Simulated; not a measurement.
**BeNi3 (Pm-3m): relaxations under a series of pressures from a Python script**

Wanted for BeNi3 (Pm-3m): relaxations under a series of pressures.

All numbers are computed with an electronic-structure code through its Python package. Level of theory: DFT r2SCAN, plane waves, norm-conserving potentials.

## 1. The structure

Symmetry: Pm-3m, No. 221, cubic system. Conventional cell: a = 3.419 Å, b = 3.419 Å, c = 3.419 Å, α = 90.00°, β = 90.00°, γ = 90.00°. Around Be (site symmetry m-3m) lie 12 Ni at 2.42 Å. Ni (site symmetry 4/mmm) is surrounded by 4 Be at 2.42 Å and 8 Ni at 2.42 Å.

No structure file is read: the coordinates are typed or built in the script.

## 2. The script

File compress_beni3.py:

```python
"""Volume and enthalpy of BeNi3 against pressure."""

import dft
import numpy as np

def edges_and_angles(cell):
    cell = np.asarray(cell)
    a, b, c = np.linalg.norm(cell, axis=1)
    cosines = cell[1] @ cell[2] / (b * c), cell[0] @ cell[2] / (a * c), cell[0] @ cell[1] / (a * b)
    return (a, b, c, *np.degrees(np.arccos(cosines)))


def main() -> None:
    lattice = dft.Lattice.of(
        (3.418936, 0.0, 0.0),
        (0.0, 3.418936, 0.0),
        (0.0, 0.0, 3.418936),
    )
    sites = [
        ("Be", (0.0, 0.0, 0.0)),
        ("Ni", (0.0, 0.5, 0.5)),
        ("Ni", (0.5, 0.0, 0.5)),
        ("Ni", (0.5, 0.5, 0.0)),
    ]
    structure = dft.Crystal(lattice=lattice)
    for symbol, position in sites:
        structure = structure.atom(symbol, position)
    structure = structure.moments(Ni=1.5)

    calc = structure.calculation()
    calc = calc.functional("r2scan")
    calc = calc.pseudopotentials("nc").accuracy("low")
    calc = calc.kpoints(length=12).occupations("methfessel_paxton", width=0.2)
    calc = calc.spin(dft.SpinTreatment.COLLINEAR)
    calc = calc.mixing("broyden", preconditioner="none")
    calc = calc.scf(self_checks="high")

    # H = F + PV, with 1 GPa A^3 = 1/160.21766 eV
    rows = []
    for pressure in [0, 5, 10, 20]:
        outcome = calc.relax(cell=True, pressure=pressure, force_tolerance=0.001).run(threads=1, pin="off")
        cell = outcome.lattice.cell_ang
        n_atoms = len(outcome.lattice.sites)
        volume = abs(np.linalg.det(cell)) / n_atoms
        enthalpy = outcome.report["free_energy_ev"] / n_atoms + pressure * volume / 160.21766
        rows.append((pressure, volume, enthalpy, *edges_and_angles(cell)))
        print(f"{pressure} GPa done: {volume:.4f} A^3/atom")

    print(" P (GPa)  V (A^3/atom)  H (eV/atom)     a       b       c")
    for row in rows:
        print("{:8.1f} {:12.4f} {:14.5f} {:7.4f} {:7.4f} {:7.4f}".format(*row[:6]))
    p, v = np.array([row[0] for row in rows], float), np.array([row[1] for row in rows])
    print("mean bulk modulus between rows (GPa):", np.round(-np.diff(p) / np.diff(np.log(v)), 1))


if __name__ == "__main__":
    main()
```

## 3. The input behind the calls

The package turns the script's settings into the engine's input (first run):

```yaml
crystal:
  lattice:
    - [3.418936, 0.0, 0.0]
    - [0.0, 3.418936, 0.0]
    - [0.0, 0.0, 3.418936]
  atoms:
    - { symbol: Be, position: [0.0, 0.0, 0.0] }
    - { symbol: Ni, position: [0.0, 0.5, 0.5] }
    - { symbol: Ni, position: [0.5, 0.0, 0.5] }
    - { symbol: Ni, position: [0.5, 0.5, 0.0] }
accuracy: low
kpoints:
  mp_grid:
    grid: [4, 4, 4]
hamiltonian:
  xc: r2scan
  pseudopotentials:
    kind: nc
magnetization:
  spin_polarized: true
  per_species:
    Ni: 1.5
scf:
  self_checks: high
  mixing:
    algorithm: broyden
    preconditioner: none
  occupations:
    method: methfessel_paxton
    width: 0.2
relax:
  f_tol: 0.001
  cell:
    p_target: 0.0
```

## 4. Running it

Run with:

```bash
> python compress_beni3.py
```

Log:

```text
DeckWarning: basis.ecutwfc = 1520.19 eV, auto-derived from the records' recommended cutoffs: set by Be (normal level)
0 GPa done: 9.7974 A^3/atom
5 GPa done: 9.5786 A^3/atom
10 GPa done: 9.3822 A^3/atom
20 GPa done: 9.0400 A^3/atom
 P (GPa)  V (A^3/atom)  H (eV/atom)     a       b       c
     0.0       9.7974    -3964.26037  3.3967  3.3967  3.3967
     5.0       9.5786    -3963.95812  3.3712  3.3712  3.3712
    10.0       9.3822    -3963.66233  3.3480  3.3480  3.3480
    20.0       9.0400    -3963.08767  3.3068  3.3068  3.3068
mean bulk modulus between rows (GPa): [221.3 241.3 269.2]
```

(Warnings from the package without file and line.)

Run time: 6 min. Hardware: 1 thread of Arm Neoverse V2, shared host; peak memory 0.74 GiB.

## 5. The runs side by side

From the records of these 4 runs:

```
run  pressure asked (GPa)  energy from run 1 (meV/atom)  final volume (Å³/atom)  pressure (GPa)  moment (μB/cell)  SCF cycles in all  CPU time (s)
  1                     0                          0.00                    9.80           -0.01              1.37                 39            72
  2                     5                          3.33                    9.58            4.98              1.36                 40            74
  3                    10                         12.46                    9.38           10.00              1.35                 52           100
  4                    20                         44.23                    9.04           20.00              1.26                 58           110
```

Energies are free energies F = E - TS of the smeared occupations. 

## 6. The relaxation of run 1, step by step

Relaxation path:

```
step  E - E(step 1) (eV/cell)  largest force component (eV/Å)  pressure (GPa)  volume (Å³)
   1                   0.0000                          0.0000           -3.94        39.96
   2                  -0.0077                          0.0000           -1.90        39.55
   3                  -0.0100                          0.0000            0.07        39.18
   4                  -0.0100                          0.0000            0.00        39.19
   5                  -0.0097                          0.0000           -0.01        39.19
```

Step 1 is the start. Step 5 repeats the geometry before it on a plane-wave basis chosen anew for that cell, so its energy need not be comparable with the rows above.

«Before» is this run's own start.

|  | before | after | change |
| --- | --- | --- | --- |
| a (Å) | 3.419 | 3.397 | -0.7 % |
| b (Å) | 3.419 | 3.397 | -0.7 % |
| c (Å) | 3.419 | 3.397 | -0.7 % |
| volume (Å³/atom) | 9.99 | 9.80 | -1.9 % |
| shortest distance (Å) | 2.418 | 2.402 | -0.7 % |
| space group (0.01 Å) | Pm-3m | Pm-3m | same |

Forces and stress were held to the start's 48 operations: a distortion of lower symmetry was not tested.

## 7. Path of the relaxation of run 4

Relaxation path:

| step | E - E(step 1) (eV/cell) | largest force component (eV/Å) | pressure (GPa) | volume (Å³) |
| --- | --- | --- | --- | --- |
| 1 | 0.0000 | 0.0000 | -3.94 | 39.96 |
| 2 | 0.0411 | 0.0000 | 10.20 | 37.50 |
| 3 | 0.1910 | 0.0000 | 21.55 | 35.97 |
| 4 | 0.1649 | 0.0000 | 19.96 | 36.17 |
| 5 | 0.1658 | 0.0000 | 19.91 | 36.17 |
| 6 | 0.1672 | 0.0000 | 20.00 | 36.16 |
| 7 | 0.1672 | 0.0000 | 20.00 | 36.16 |

Step 1 is the start. Steps 5, 7 each repeat the geometry before them on a plane-wave basis chosen anew, so the energy can jump there without any move.

«Before» is this run's own start.

|  | before | after | change |
| --- | --- | --- | --- |
| a (Å) | 3.419 | 3.307 | -3.3 % |
| b (Å) | 3.419 | 3.307 | -3.3 % |
| c (Å) | 3.419 | 3.307 | -3.3 % |
| volume (Å³/atom) | 9.99 | 9.04 | -9.5 % |
| shortest distance (Å) | 2.418 | 2.338 | -3.3 % |
| space group (0.01 Å) | Pm-3m | Pm-3m | same |

The run keeps the 48 symmetry operations of the start, so it could not have lowered the symmetry.

Under a set pressure the enthalpy E + pV is minimised, so E itself may rise.

## 8. Outcome

```
                                   quantity               value
bulk modulus between neighbouring pressures  221.3 to 269.2 GPa
                              runs compared                   4
                            range of energy      44.23 meV/atom
```

**Reading.** The crystal stiffens as it is compressed. The volume falls from 9.80 Å³ an atom at 0 GPa to 9.04 at 20 GPa, by 7.7 %. Between 0 and 5 GPa, -V dP/dV is about 221 GPa, a mean over that step. In run 1, the volume shrank by 1.9 % over 3 moves, and the space group stayed Pm-3m. In run 4, over 4 moves the cell shrank by 9.5 % in volume under the 20 GPa asked, and the space group stayed Pm-3m. Such functionals run on norm-conserving files made under PBE, which can move pressures by some GPa. At a fixed pressure a relaxation lowers the enthalpy F + PV, while F alone can rise. For a metal this mesh is coarse. r2SCAN tends to overestimate the moments of itinerant magnets. The structure comes from a database of computed cells and needn't be a stable or known phase. Symmetry holds the cell in this phase, so another phase that may be stable under pressure is not reached.
